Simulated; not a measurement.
# The series with 44 electrons, Os³²⁺ to Ac⁴⁵⁺

One table from this session's results is given with a row withheld; the runs are named, their logs left out.

Program: a radial shooting solver on a logarithmic mesh, Libxc functionals. Level of theory: scalar-relativistic Kohn-Sham, r2SCAN, spin-unpolarised, spherical densities, finite nucleus. These are calculated values, not measurements, unless marked.

## What is computed

| Quantity | Value |
| --- | --- |
| electrons | 44 |
| ions | Os³²⁺, Ir³³⁺, Pt³⁴⁺, Au³⁵⁺, Hg³⁶⁺, Tl³⁷⁺, Pb³⁸⁺, Bi³⁹⁺, Po⁴⁰⁺, At⁴¹⁺, Rn⁴²⁺, Fr⁴³⁺, Ra⁴⁴⁺, Ac⁴⁵⁺ |
| configuration | NIST ground configuration of each |

Set-up of the first run:

The run's settings:

```text
Z 76
configuration [Kr] 4d8
relativity scalar-relativistic
functional r2scan,r2scan
spin unpolarised
nucleus finite rms 5.4126 fm
c 137.035999084
```

Among the steps run: Os³²⁺, [Kr] 4d8; Ir³³⁺, [Kr] 4d8; Pt³⁴⁺, [Kr] 4d8; Au³⁵⁺, [Kr] 4d8; Hg³⁶⁺, [Kr] 4d8; Tl³⁷⁺, [Kr] 4d8; Pb³⁸⁺, [Kr] 4d8; Bi³⁹⁺, [Kr] 4d8; Po⁴⁰⁺, [Kr] 4d8; At⁴¹⁺, [Kr] 4d8; Rn⁴²⁺, [Kr] 4d8; Fr⁴³⁺, [Kr] 4d8; Ra⁴⁴⁺, [Kr] 4d8; Ac⁴⁵⁺, [Kr] 4d8.

One table of the session follows, with a row left open; its other results are not shown here.

| ion | E (hartree) | ε(3p) (eV) | ε(3d) (eV) | ε(4s) (eV) | ε(4p) (eV) |
| --- | --- | --- | --- | --- | --- |
| Os³²⁺ | -16716.3755 | -3739.5 | -3192.3 | -1742.5 | -1565.4 |
| Ir³³⁺ | -17243.6697 | -3899.5 | -3335.5 | -1829.9 | -1644.5 |
| Pt³⁴⁺ | -17780.7376 | -4063.0 | -3481.8 | -1919.6 | -1725.4 |
| Au³⁵⁺ | -18327.7373 | -4230.1 | -3631.2 | -2011.7 | -1808.3 |
| Hg³⁶⁺ | -18884.7439 | -4400.9 | -3783.8 | -2106.1 | -1893.1 |
| Tl³⁷⁺ | -19451.9202 | -4575.2 | -3939.4 | -2202.9 | -1979.9 |
| Pb³⁸⁺ | -20029.3439 | -4753.3 | -4098.2 | -2302.1 | -2068.6 |
| Bi³⁹⁺ | -20617.1711 | -4934.9 | -4260.2 | -2403.8 | -2159.3 |
| Po⁴⁰⁺ | -21215.4807 | -5120.3 | -4425.3 | -2508.0 | -2252.0 |
| At⁴¹⁺ | ? | ? | ? | ? | ? |
| Rn⁴²⁺ | -22444.0922 | -5502.1 | -4764.8 | -2724.0 | -2443.4 |
| Fr⁴³⁺ | -23074.8866 | -5698.7 | -4939.3 | -2835.8 | -2542.1 |
| Ra⁴⁴⁺ | -23716.7269 | -5899.0 | -5117.0 | -2950.3 | -2642.8 |
| Ac⁴⁵⁺ | -24370.0830 | -6103.1 | -5297.8 | -3067.5 | -2745.6 |

**Question.** Estimate the row for At⁴¹⁺.

As computed: E (hartree): -21824.5918; ε(3p) (eV): -5309.4; ε(3d) (eV): -4593.5; ε(4s) (eV): -2614.7; ε(4p) (eV): -2346.7. In the column «E (hartree)» it lies between Rn⁴²⁺ (-22444.0922) and Po⁴⁰⁺ (-21215.4807).

**Reading.** Between Os³²⁺ and Ac⁴⁵⁺, 4d binds 1.79 times more strongly and its mean radius falls by a factor 1.28. The order of these tabulated levels, which need not hold every outer shell, does not change along the series.

Cost: 14 timed runs behind this took 0.11 to 0.12 s of wall time each (median 0.11 s), on one thread (processor not recorded).
